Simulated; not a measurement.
# SrSi: a listed cell, distorted in several ways

How do energy, forces, pressure and gap of SrSi change under moves of single atoms, swapped elements, distortions that keep the symmetry? Each case is one self-consistent run.

Method: DFT PBEsol, scalar-relativistic, plane waves, PAW.

1 further run of the same task is left out (set aside as unsound or not needed).

### 1 The structure to begin with

Symmetry: Cmcm, No. 63, orthorhombic system. The conventional cell has a = 4.830 Å, b = 11.330 Å, c = 4.040 Å, α = 90.00°, β = 90.00°, γ = 90.00°. Sr (site symmetry m2m) is surrounded by 7 Si at 3.26 to 3.36 Å. Around Si (site symmetry m2m) lie 2 Si at 2.51 Å and 7 Sr at 3.26 to 3.36 Å.

Structure file:

```cif
data_structure
_symmetry_space_group_name_H-M 'Cmcm'
_symmetry_Int_Tables_number 63
_cell_length_a 4.8300
_cell_length_b 11.3300
_cell_length_c 4.0400
_cell_angle_alpha 90.000
_cell_angle_beta 90.000
_cell_angle_gamma 90.000
_cell_volume 221.08
loop_
_atom_site_label
_atom_site_type_symbol
_atom_site_symmetry_multiplicity
_atom_site_Wyckoff_symbol
_atom_site_fract_x
_atom_site_fract_y
_atom_site_fract_z
_atom_site_occupancy
Sr1 Sr 4 c 0.00000 0.36000 0.25000 1
Si1 Si 4 c 0.00000 0.06600 0.25000 1
```

The structure comes from the Crystallography Open Database.

### 2 One atom moved

The change: atom 3 (Si) moved by 0.09 Å.

input.yaml reads:

```yaml
crystal:
  lattice:
    - [2.415, -5.665, 0.0]
    - [2.415, 5.665, 0.0]
    - [0.0, 0.0, 4.04]
  atoms:
    - { symbol: Sr, position: [0.64, 0.36, 0.75] }
    - { symbol: Sr, position: [0.36, 0.64, 0.25] }
    - { symbol: Si, position: [0.9526335404, 0.0846335404, 0.75] }
    - { symbol: Si, position: [0.066, 0.934, 0.25] }
basis:
  ecutwfc: 420
kpoints:
  mp_grid: { grid: [8, 8, 10] }
hamiltonian:
  xc: pbesol
scf:
  occupations: { method: gaussian, width: 0.1 }
output:
  forces: true
  stress: true
  eigenvalues: true
  write_density: true
  write_potential: true
  elf: true
  volumetric_format: npy
```

Command:

```sh
$ dft run input.yaml --threads 1 --pin off --max-ram 1331MiB --backend cpu --events-out ev --progress --plain --runs-dir out
```

Standard output, shortened:

```text
Warning: RAYON_NUM_THREADS=1 ignored (pool sized by the plan → 1); use --threads N
[...]
Pseudopotentials: kind: paw
Pseudopotential: Sr, paw, valence charge 10, recommended cutoff 420 eV (normal), Sr.paw
Pseudopotential: Si, paw, valence charge 4, recommended cutoff 420 eV (normal), Si.paw
Functional definition: PBEsol
[...]
Crystal: 4 atoms, lattice volume = 110.542 Å³
Basis set: ecut = 420 eV, 2167 PW (Γ), exchange–correlation on 90×90×60 points (8 copies of the dense FFT grid, shifted against one another)
Bands: 18, of which v1, the nominal top of the filled ones, is band 14 counted from 1 (13 counted from 0)
Symmetry: 2 space group operations
Space group: Pm (ITA 6), of the structure as read, at distance tolerance 4.8e-5 Å
k-points: 204 of 640 (time reversal used)
[...]
SCF iter   1: F=—  HF=-8229.461309 eV  |F-HF|=—  |Δ(HF+E_count)|=         —  Δρ=3.70e-3  dr2=4.56e-2  ethr=1.77e-3  ⟨swp⟩=8.0  Hψ=24420  notcnv=0
[...]
SCF iter   7: F=-8229.450108 eV  HF=-8229.450108 eV  |F-HF|=8.86e-10  |Δ(HF+E_count)|=   3.78e-9  Δρ=1.40e-6  dr2=4.59e-9  ethr=3.57e-10  ⟨swp⟩=12.3  Hψ=31323  notcnv=0
[...]
SCF converged after 7 iterations
Free energy (F): -8229.450108 eV
[...]
E sigma→0 (E₀):  -8229.446008 eV
Entropy (-TS):   -0.008200 eV (-2.050 meV/atom)
Fermi energy:    7.676929 eV
[...]
--- Forces (eV/Å), atoms counted from 1 ---
  atom   1  Sr     0.06815304     0.08163281     0.00000000
  atom   2  Sr     0.19135564    -0.08224745     0.00000000
  atom   3  Si    -0.27883063    -0.27949215     0.00000000
  atom   4  Si     0.01931901     0.28010601     0.00000000
[...]
--- Stress (GPa, compression-positive) ---
       -1.697265      -0.095213       0.000000
       -0.095213      -1.534574       0.000000
        0.000000       0.000000      -1.622078
  P = ⅓ Tr σ = -1.6180 GPa (-16.180 kbar)
--- Band table (eV; the first three rows and the last of 204) ---
  k-point 0: bands = ["-27.7190", "-27.6691", "-10.0238", "-9.8230", "-9.7558", "-9.7394", "-9.6281", "-9.5853", "-1.9557", "2.4764", "5.4333", "5.5586", "6.0271", "7.3039", "8.6217", "8.7798", "10.2069", "10.6842"]
[...]
```

Wall time 99 s (1 thread of an Arm CPU, shared host); peak memory 0.57 GiB.

Density in a lattice plane of the grid's cell (edges 6.16 and 6.16 Å, at 0.250 of the third edge), which holds Sr and Si.

Values in e/Å³, 12 rows by 12 columns:
```
0.16 0.11 0.39 0.25 0.11 0.09 0.16 0.17 0.09 0.08 0.17 0.33
0.26 0.39 0.28 0.13 0.17 0.64 1.03 0.49 0.13 0.12 0.26 0.36
0.38 0.25 0.13 0.22 1.36 2.60 2.13 0.48 0.11 0.16 0.30 0.40
0.18 0.11 0.17 1.36 2.32 2.29 1.54 0.18 0.10 0.16 0.24 0.25
0.08 0.09 0.64 2.60 2.29 2.12 0.34 0.07 0.09 0.13 0.14 0.12
0.05 0.16 1.03 2.13 1.54 0.34 0.07 0.06 0.08 0.09 0.08 0.06
0.05 0.17 0.49 0.49 0.18 0.07 0.06 0.06 0.06 0.05 0.04 0.04
0.05 0.09 0.13 0.11 0.10 0.09 0.07 0.06 0.05 0.04 0.03 0.03
0.06 0.09 0.13 0.16 0.16 0.12 0.08 0.05 0.04 0.03 0.03 0.04
0.10 0.17 0.26 0.30 0.24 0.14 0.08 0.04 0.03 0.03 0.04 0.06
0.21 0.33 0.35 0.39 0.25 0.12 0.06 0.04 0.03 0.04 0.06 0.10
0.34 0.16 0.26 0.38 0.18 0.08 0.05 0.05 0.05 0.06 0.09 0.20
```
Columns run along the first of these edges and rows up along the second, over one cell in 12 and 12 even steps from the bottom left corner. Atoms in the plane (fractional): Sr at (0.36, 0.64), Si at (0.07, 0.93).

ELF in the same plane.

Values, 12 rows by 12 columns:
```
0.25 0.48 0.77 0.88 0.48 0.09 0.25 0.25 0.06 0.12 0.47 0.57
0.47 0.76 0.88 0.44 0.17 0.72 0.84 0.64 0.09 0.29 0.69 0.59
0.88 0.87 0.43 0.23 0.82 0.75 0.83 0.59 0.10 0.60 0.83 0.85
0.86 0.46 0.17 0.82 0.38 0.29 0.84 0.19 0.31 0.77 0.88 0.89
0.50 0.09 0.73 0.75 0.29 0.85 0.47 0.10 0.53 0.75 0.81 0.78
0.08 0.25 0.84 0.84 0.84 0.46 0.08 0.24 0.42 0.51 0.54 0.40
0.04 0.25 0.64 0.58 0.18 0.09 0.22 0.24 0.23 0.23 0.23 0.11
0.04 0.06 0.08 0.10 0.27 0.47 0.39 0.22 0.14 0.13 0.12 0.07
0.08 0.12 0.28 0.56 0.73 0.72 0.49 0.24 0.13 0.12 0.13 0.09
0.23 0.46 0.66 0.80 0.86 0.80 0.54 0.24 0.13 0.13 0.13 0.14
0.50 0.56 0.56 0.83 0.89 0.79 0.43 0.12 0.07 0.09 0.14 0.27
0.48 0.25 0.45 0.88 0.87 0.52 0.08 0.04 0.04 0.07 0.23 0.50
```
Columns run along the first of these edges and rows up along the second, over one cell in 12 and 12 even steps from the bottom left corner. Atoms in the plane (fractional): Sr at (0.36, 0.64), Si at (0.07, 0.93).

Both are smooth fields of the valence electrons: close to the nuclei they are not physical.

Outside the cores ELF peaks at 0.91 beside Si, off the lines to its neighbours, 1.1 Å from Si; 0.83 on the Si–Si line, 1.3 Å from Si.

### 3 A single atom displaced

The change: atom 4 (Si) moved by 0.15 Å.

input.yaml reads:

```yaml
crystal:
  lattice:
    - [2.415, -5.665, 0.0]
    - [2.415, 5.665, 0.0]
    - [0.0, 0.0, 4.04]
  atoms:
    - { symbol: Sr, position: [0.64, 0.36, 0.75] }
    - { symbol: Sr, position: [0.36, 0.64, 0.25] }
    - { symbol: Si, position: [0.934, 0.066, 0.75] }
    - { symbol: Si, position: [0.0462397636, 0.9009776277, 0.2439084158] }
basis:
  ecutwfc: 420
kpoints:
  mp_grid: { grid: [8, 8, 10] }
hamiltonian:
  xc: pbesol
scf:
  occupations: { method: gaussian, width: 0.1 }
output:
  forces: true
  stress: true
  eigenvalues: true
```

Command:

```sh
$ dft run input.yaml --threads 1 --pin off --max-ram 1331MiB --backend cpu --events-out ev --progress --plain --runs-dir out
```

Standard output, shortened:

```text
Warning: RAYON_NUM_THREADS=1 ignored (pool sized by the plan → 1); use --threads N
[...]
[... 4 set-up lines as earlier in the session ...]
[...]
Crystal: 4 atoms, lattice volume = 110.542 Å³
Basis set: ecut = 420 eV, 2167 PW (Γ), exchange–correlation on 90×90×60 points (8 copies of the dense FFT grid, shifted against one another)
Bands: 18, of which v1, the nominal top of the filled ones, is band 14 counted from 1 (13 counted from 0)
Symmetry: 1 space group operations
Space group: P1 (ITA 1), of the structure as read, at distance tolerance 4.8e-5 Å
k-points: 324 of 640 (time reversal used)
[...]
SCF converged after 7 iterations
Free energy (F): -8229.396431 eV
[...]
E sigma→0 (E₀):  -8229.392098 eV
Entropy (-TS):   -0.008666 eV (-2.166 meV/atom)
Fermi energy:    7.632746 eV
[...]
--- Forces (eV/Å), atoms counted from 1 ---
  atom   1  Sr    -0.30349669     0.03136580    -0.05498416
  atom   2  Sr    -0.07252246    -0.18991378    -0.00353084
  atom   3  Si    -0.04739877    -0.59188625    -0.07582290
  atom   4  Si     0.42342247     0.75043453     0.13433827
[...]
--- Stress (GPa, compression-positive) ---
       -1.451712      -0.136979       0.045681
       -0.136979      -1.961892      -0.135048
        0.045681      -0.135048      -1.593543
  P = ⅓ Tr σ = -1.6690 GPa (-16.690 kbar)
--- Band table (eV; the first three rows and the last of 324) ---
  k-point 0: bands = ["-27.7175", "-27.6555", "-10.0196", "-9.8195", "-9.7455", "-9.7373", "-9.6231", "-9.5789", "-1.8475", "2.3577", "5.3983", "5.6425", "6.2257", "7.3703", "8.5362", "8.7569", "10.2550", "10.6242"]
[...]
```

Wall time 90 s (1 thread of an Arm CPU, shared host); peak memory 0.75 GiB.

### 4 A distortion that keeps the symmetry

The change: strain xx, yy, zz, yz, xz, xy = +5.4, -2.2, +8.1, +0.0, +0.0, +0.0 %; atoms moved by 0.15 Å root mean square, at most 0.21 Å.

input.yaml reads:

```yaml
crystal:
  lattice:
    - [2.54572395, -5.53850055, 0.0]
    - [2.54572395, 5.53850055, 0.0]
    - [0.0, 0.0, 4.3681288]
  atoms:
    - { symbol: Sr, position: [0.6387355729, 0.3612644271, 0.75] }
    - { symbol: Sr, position: [0.3612644271, 0.6387355729, 0.25] }
    - { symbol: Si, position: [0.952680295, 0.047319705, 0.75] }
    - { symbol: Si, position: [0.047319705, 0.952680295, 0.25] }
basis:
  ecutwfc: 420
kpoints:
  mp_grid: { grid: [10, 10, 10] }
hamiltonian:
  xc: pbesol
scf:
  occupations: { method: gaussian, width: 0.1 }
output:
  forces: true
  stress: true
  eigenvalues: true
  write_density: true
  write_potential: true
  elf: true
  volumetric_format: npy
```

Command:

```sh
$ dft run input.yaml --threads 1 --pin off --max-ram 1331MiB --backend cpu --events-out ev --progress --plain --runs-dir out
```

Standard output:

```text
Warning: RAYON_NUM_THREADS=1 ignored (pool sized by the plan → 1); use --threads N
Engine: dft, aarch64-unknown-linux-gnu
[... 4 set-up lines as earlier in the session ...]
  exchange = pbesol_x
  correlation = pbesol_c
Crystal: 4 atoms, lattice volume = 123.177 Å³
Basis set: ecut = 420 eV, 2417 PW (Γ), exchange–correlation on 90×90×60 points (8 copies of the dense FFT grid, shifted against one another)
Bands: 18, of which v1, the nominal top of the filled ones, is band 14 counted from 1 (13 counted from 0)
Symmetry: 8 space group operations
Space group: Cmcm (ITA 63), of the structure as read, at distance tolerance 5.0e-5 Å
k-points: 186 of 1000
Non-local potential: Sr, projectors of the file, l = 0: 3, l = 1: 2, l = 2: 2
Non-local potential: Si, projectors of the file, l = 0: 2, l = 1: 2, l = 2: 2
PAW form: soft (Blöchl's): semilocal exchange-correlation on the pseudo side does not see the compensation charge
PAW frozen core: Sr, regenerated for the run's functional, and the local potential with it (the file was generated under x = pbe(κ = 0.804, μ = 0.2195149727645171), c = pbe(β = 0.06672455060314922))
PAW frozen core: Si, regenerated for the run's functional, and the local potential with it (the file was generated under x = pbe(κ = 0.804, μ = 0.2195149727645171), c = pbe(β = 0.06672455060314922))
PAW one-centre angular grid: Sr, 110 points (default); XC on 64 Gauss nodes
PAW one-centre angular grid: Si, 110 points (default); XC on 64 Gauss nodes
Initial density: superposition of atomic densities (neutral atoms: chi_scale 0, normalization atom), corrected by the library's trained network
Initial wavefunctions: pseudopotential atomic-orbital guess
Functional: x = pbesol(κ = 0.804, μ = 0.12345679012345678), c = pbesol(β = 0.046)
SCF iter   1: F=—  HF=-8228.876045 eV  |F-HF|=—  |Δ(HF+E_count)|=         —  Δρ=3.16e-3  dr2=3.71e-2  ethr=1.77e-3  ⟨swp⟩=8.2  Hψ=22374  notcnv=0
preconditioner: auto → Kerker (q_TF=auto, 2.131 Å⁻¹)  [metal: Δε(μ)=0.008 eV  Ē_g=5.122 eV  σ=0.100 eV  W_gap=0.04  n_scr=24 (ndim 8)  ℏωp=11.6 eV  f_vac=0.000  D(μ)=1.30/eV (n_scr^D=6)]
SCF iter   2: F=—  HF=-8228.871428 eV  |F-HF|=—  |Δ(HF+E_count)|=   4.62e-3  Δρ=1.76e-3  dr2=1.21e-2  ethr=1.33e-4  ⟨swp⟩=1.6  Hψ=5860  notcnv=0
SCF iter   3: F=—  HF=-8228.869066 eV  |F-HF|=—  |Δ(HF+E_count)|=   2.36e-3  Δρ=3.41e-4  dr2=2.49e-4  ethr=4.32e-5  ⟨swp⟩=2.0  Hψ=4400  notcnv=0
SCF iter   4: F=—  HF=-8228.869064 eV  |F-HF|=—  |Δ(HF+E_count)|=   2.15e-6  Δρ=1.26e-4  dr2=5.56e-5  ethr=8.90e-7  ⟨swp⟩=2.0  Hψ=4392  notcnv=0
SCF iter   5: F=—  HF=-8228.869063 eV  |F-HF|=—  |Δ(HF+E_count)|=   8.39e-7  Δρ=5.22e-5  dr2=5.86e-6  ethr=1.99e-7  ⟨swp⟩=2.5  Hψ=5358  notcnv=0
SCF iter   6: F=—  HF=-8228.869062 eV  |F-HF|=—  |Δ(HF+E_count)|=   1.22e-6  Δρ=1.35e-5  dr2=3.34e-7  ethr=2.09e-8  ⟨swp⟩=2.8  Hψ=5617  notcnv=0
SCF iter   7: F=-8228.869062 eV  HF=-8228.869062 eV  |F-HF|=2.19e-9  |Δ(HF+E_count)|=   6.29e-8  Δρ=2.11e-6  dr2=1.12e-8  ethr=3.57e-10  ⟨swp⟩=12.7  Hψ=29431  notcnv=0
SCF 1 converged in 7 iterations: F = -8228.869062 eV  dr2 = 1.12e-8
SCF converged after 7 iterations
Free energy (F): -8228.869062 eV
Harris-Foulkes:  -8228.869062 eV  (|F-HF|=2.19e-9)
Internal energy: -8228.861626 eV  (E = F + TS)
E sigma→0 (E₀):  -8228.865344 eV
Entropy (-TS):   -0.007436 eV (-1.859 meV/atom)
Fermi energy:    6.661011 eV
--- Per-component energies (eV) ---
  E_band       = -212.846592
  E_kinetic    = 565.303774
  E_local      = -1454.305814  (includes V_loc(G=0)·N_el)
  E_nonlocal   = 457.277666
  E_hartree    = 359.869012
  E_xc         = -450.171065
  E_vxc        = -413.399773  (∫ρ·V_xc dr)
  E_paw        = -6286.129500  (= ΣΔE_a)
  E_vpaw       = -87.460059  (= ΣTr[D̂ρ^β])
  E_aug_tail   = 0.000010  (compensation charges beyond the density's cutoff)
  E_ewald      = -1421.037526
  E_core_change = 0.331816  (= ΣΔE_core)
  E_smearing   = -0.007436  (= −TS)
  E_closure    = 0.000000  (closes the sum)
  Σ components = -8228.869062   (vs F -8228.869062, Δ=0.00e0)
--- Forces (eV/Å), atoms counted from 1 ---
  atom   1  Sr     0.00000000    -0.04504951     0.00000000
  atom   2  Sr     0.00000000     0.04504951     0.00000000
  atom   3  Si     0.00000000     1.20095282     0.00000000
  atom   4  Si     0.00000000    -1.20095282     0.00000000
  max |Σ_I F_I| component: 0.00e0 eV/Å
--- Stress (GPa, compression-positive) ---
       -6.115017       0.000000       0.000000
        0.000000      -1.158119       0.000000
        0.000000       0.000000      -3.489976
  P = ⅓ Tr σ = -3.5877 GPa (-35.877 kbar)
--- Band table (eV; the first three rows and the last of 186) ---
  k-point 0: bands = ["-29.0757", "-29.0372", "-11.2833", "-11.1296", "-11.1081", "-11.0731", "-10.9801", "-10.9766", "-2.9147", "2.3417", "3.9203", "4.3084", "4.9444", "5.5621", "7.7197", "7.9478", "8.4938", "9.2567"]
  k-point 1: bands = ["-29.0744", "-29.0378", "-11.2760", "-11.1364", "-11.1061", "-11.0728", "-10.9925", "-10.9820", "-2.8376", "2.1232", "3.6500", "4.3443", "5.0297", "6.1484", "7.4230", "7.9404", "8.6892", "9.0324"]
  k-point 2: bands = ["-29.0707", "-29.0396", "-11.2553", "-11.1533", "-11.1008", "-11.0725", "-11.0251", "-10.9983", "-2.6082", "1.4369", "3.5762", "4.4530", "5.2563", "6.8348", "7.1198", "7.6776", "8.3586", "8.7602"]
  k-point 185: bands = ["-29.0527", "-29.0527", "-11.2873", "-11.2873", "-11.0802", "-11.0802", "-10.9883", "-10.9883", "-0.9507", "-0.9507", "4.1636", "4.1636", "5.5262", "5.5262", "7.9927", "7.9927", "9.0346", "9.0346"]
```

Run time: 54 s. Hardware: 1 thread of an Arm CPU, shared host; peak memory 0.57 GiB.

The maps below are laid out on this run's own conventional cell (a, b, c = 5.091, 11.077, 4.368 Å).

Density in a lattice plane of the grid's cell (edges 11.08 and 4.37 Å, at 0.000 of the third edge), which holds Sr and Si.

Values in e/Å³, 6 rows by 12 columns:
```
0.37 0.29 0.18 0.16 2.56 1.77 0.06 0.05 0.04 0.02 0.04 0.14
0.37 0.29 0.18 0.16 2.56 1.77 0.06 0.05 0.04 0.02 0.04 0.14
0.44 0.24 0.08 0.04 0.29 0.17 0.04 0.17 0.29 0.04 0.08 0.24
0.37 0.14 0.04 0.02 0.04 0.05 0.06 1.77 2.56 0.16 0.18 0.29
0.37 0.14 0.04 0.02 0.04 0.05 0.06 1.77 2.56 0.16 0.18 0.29
0.44 0.24 0.08 0.04 0.29 0.17 0.04 0.17 0.29 0.04 0.08 0.24
```
Columns run along the first of these edges and rows up along the second, over one cell in 12 and 6 even steps from the bottom left corner. Atoms in the plane (fractional): Sr at (0.36, 0.75), Sr at (0.64, 0.25), Si at (0.05, 0.75), Si at (0.95, 0.25).

ELF in the same plane.

Ten even steps from ' ' (0.03) to '@' (0.87):
```
##==++@@@@--  %%@@@@@@--              ....::++%%
--++++@@@@--::@@==  @@**  ..--::::....  ..::++##
##==++@@@@--  %%@@@@@@--              ....::++%%
@@%%****++::  ..++**::      ::**++..  ::++****%%
##%%++::....              --@@@@@@%%  --@@@@++==
--##++::..  ....::::--..  **@@  ==@@::--@@@@++++
##%%++::....              --@@@@@@%%  --@@@@++==
@@%%****++::  ..++**::      ::**++..  ::++****%%
```
Columns run along the first of these edges and rows up along the second, over one cell in 24 and 8 even steps from the bottom left corner. Atoms in the plane (fractional): Sr at (0.36, 0.75), Sr at (0.64, 0.25), Si at (0.05, 0.75), Si at (0.95, 0.25).

Both are smooth fields of the valence electrons: close to the nuclei they are not physical.

Outside the cores ELF peaks at 0.90 beside Si, off the lines to its neighbours, 1.1 Å from Si; 0.81 on the Si–Si line, 1.0 Å from Si.

### 5 A single atom displaced

Against the listed cell: atom 4 (Si) moved by 0.15 Å.

input.yaml reads:

```yaml
crystal:
  lattice:
    - [2.415, -5.665, 0.0]
    - [2.415, 5.665, 0.0]
    - [0.0, 0.0, 4.04]
  atoms:
    - { symbol: Sr, position: [0.64, 0.36, 0.75] }
    - { symbol: Sr, position: [0.36, 0.64, 0.25] }
    - { symbol: Si, position: [0.934, 0.066, 0.75] }
    - { symbol: Si, position: [0.0970559006, 0.9650559006, 0.25] }
basis:
  ecutwfc: 420
kpoints:
  mp_grid: { grid: [8, 8, 10] }
hamiltonian:
  xc: pbesol
scf:
  occupations: { method: gaussian, width: 0.1 }
output:
  forces: true
  stress: true
  eigenvalues: true
```

Command:

```sh
$ dft run input.yaml --threads 1 --pin off --max-ram 1331MiB --backend cpu --events-out ev --progress --plain --runs-dir out
```

Standard output:

```text
Warning: RAYON_NUM_THREADS=1 ignored (pool sized by the plan → 1); use --threads N
[... 7 set-up lines as earlier in the session ...]
Crystal: 4 atoms, lattice volume = 110.542 Å³
Basis set: ecut = 420 eV, 2167 PW (Γ), exchange–correlation on 90×90×60 points (8 copies of the dense FFT grid, shifted against one another)
Bands: 18, of which v1, the nominal top of the filled ones, is band 14 counted from 1 (13 counted from 0)
[... 2 set-up lines as earlier in the session ...]
k-points: 204 of 640 (time reversal used)
[... 10 set-up lines as earlier in the session ...]
SCF iter   1: F=—  HF=-8229.438954 eV  |F-HF|=—  |Δ(HF+E_count)|=         —  Δρ=3.71e-3  dr2=4.54e-2  ethr=1.77e-3  ⟨swp⟩=8.0  Hψ=24459  notcnv=0
preconditioner: auto → Kerker (q_TF=auto, 2.170 Å⁻¹)  [metal: Δε(μ)=0.005 eV  Ē_g=5.291 eV  σ=0.100 eV  W_gap=0.03  n_scr=24 (ndim 8)  ℏωp=12.2 eV  f_vac=0.000  D(μ)=1.68/eV (n_scr^D=8)]
SCF iter   2: F=—  HF=-8229.432110 eV  |F-HF|=—  |Δ(HF+E_count)|=   6.84e-3  Δρ=2.21e-3  dr2=1.76e-2  ethr=1.62e-4  ⟨swp⟩=1.1  Hψ=5399  notcnv=0
SCF iter   3: F=—  HF=-8229.427764 eV  |F-HF|=—  |Δ(HF+E_count)|=   4.35e-3  Δρ=3.99e-4  dr2=1.40e-4  ethr=6.28e-5  ⟨swp⟩=2.0  Hψ=4856  notcnv=0
SCF iter   4: F=—  HF=-8229.427776 eV  |F-HF|=—  |Δ(HF+E_count)|=   1.14e-5  Δρ=1.02e-4  dr2=2.36e-5  ethr=5.01e-7  ⟨swp⟩=2.2  Hψ=5820  notcnv=0
SCF iter   5: F=—  HF=-8229.427775 eV  |F-HF|=—  |Δ(HF+E_count)|=   8.43e-7  Δρ=2.99e-5  dr2=1.50e-6  ethr=8.42e-8  ⟨swp⟩=2.2  Hψ=4778  notcnv=0
SCF iter   6: F=—  HF=-8229.427775 eV  |F-HF|=—  |Δ(HF+E_count)|=   2.22e-7  Δρ=7.46e-6  dr2=1.07e-7  ethr=5.37e-9  ⟨swp⟩=2.6  Hψ=5968  notcnv=0
SCF iter   7: F=-8229.427775 eV  HF=-8229.427775 eV  |F-HF|=6.20e-10  |Δ(HF+E_count)|=   2.82e-9  Δρ=1.46e-6  dr2=4.60e-9  ethr=3.57e-10  ⟨swp⟩=7.5  Hψ=19789  notcnv=0
SCF 1 converged in 7 iterations: F = -8229.427775 eV  dr2 = 4.60e-9
SCF converged after 7 iterations
Free energy (F): -8229.427775 eV
Harris-Foulkes:  -8229.427775 eV  (|F-HF|=6.20e-10)
Internal energy: -8229.419551 eV  (E = F + TS)
E sigma→0 (E₀):  -8229.423663 eV
Entropy (-TS):   -0.008224 eV (-2.056 meV/atom)
Fermi energy:    7.674818 eV
--- Per-component energies (eV) ---
  E_band       = -180.541668
  E_kinetic    = 569.247266
  E_local      = -1370.535910  (includes V_loc(G=0)·N_el)
  E_nonlocal   = 457.659363
  E_hartree    = 333.310568
  E_xc         = -452.105118
  E_vxc        = -415.991003  (∫ρ·V_xc dr)
  E_paw        = -6286.261050  (= ΣΔE_a)
  E_vpaw       = -87.543130  (= ΣTr[D̂ρ^β])
  E_aug_tail   = 0.000010  (compensation charges beyond the density's cutoff)
  E_ewald      = -1481.066497
  E_core_change = 0.331816  (= ΣΔE_core)
  E_smearing   = -0.008224  (= −TS)
  E_closure    = 0.000000  (closes the sum)
  Σ components = -8229.427775   (vs F -8229.427775, Δ=0.00e0)
--- Forces (eV/Å), atoms counted from 1 ---
  atom   1  Sr     0.32002034     0.07201436     0.00000000
  atom   2  Sr     0.11617770    -0.07014039     0.00000000
  atom   3  Si     0.03005107    -0.30209533     0.00000000
  atom   4  Si    -0.46625203     0.30022389     0.00000000
  max |Σ_I F_I| component: 2.91e-6 eV/Å
--- Stress (GPa, compression-positive) ---
       -1.574322       0.158218       0.000000
        0.158218      -1.477480       0.000000
        0.000000       0.000000      -1.575320
  P = ⅓ Tr σ = -1.5424 GPa (-15.424 kbar)
--- Band table (eV; the first three rows and the last of 204) ---
  k-point 0: bands = ["-27.7171", "-27.6671", "-10.0217", "-9.8233", "-9.7564", "-9.7392", "-9.6253", "-9.5849", "-1.9492", "2.4688", "5.4294", "5.5607", "6.0328", "7.3072", "8.5687", "8.8321", "10.1942", "10.6800"]
  k-point 1: bands = ["-27.7148", "-27.6673", "-10.0103", "-9.8190", "-9.7572", "-9.7549", "-9.6326", "-9.6108", "-1.8567", "2.4625", "5.3732", "5.5193", "5.5945", "7.9095", "8.3600", "8.7534", "10.1048", "10.3431"]
  k-point 2: bands = ["-27.7085", "-27.6681", "-9.9779", "-9.8071", "-9.8016", "-9.7527", "-9.6783", "-9.6547", "-1.5839", "2.3215", "4.6171", "5.6551", "5.7606", "7.7568", "8.4528", "8.6617", "9.4333", "9.9004"]
  k-point 203: bands = ["-27.6812", "-27.6809", "-10.0298", "-10.0269", "-9.7627", "-9.7608", "-9.6565", "-9.6557", "0.3215", "0.3259", "4.6387", "4.6473", "6.5333", "6.5349", "8.7875", "8.7987", "9.7624", "9.8282"]
```

It took 65 s on 1 thread of an Arm CPU, shared host.

The SCF converged, but the job hit its time limit in the analysis after it, so its record is incomplete and it isn't used below.

(Part 1 of 2 ends here.)
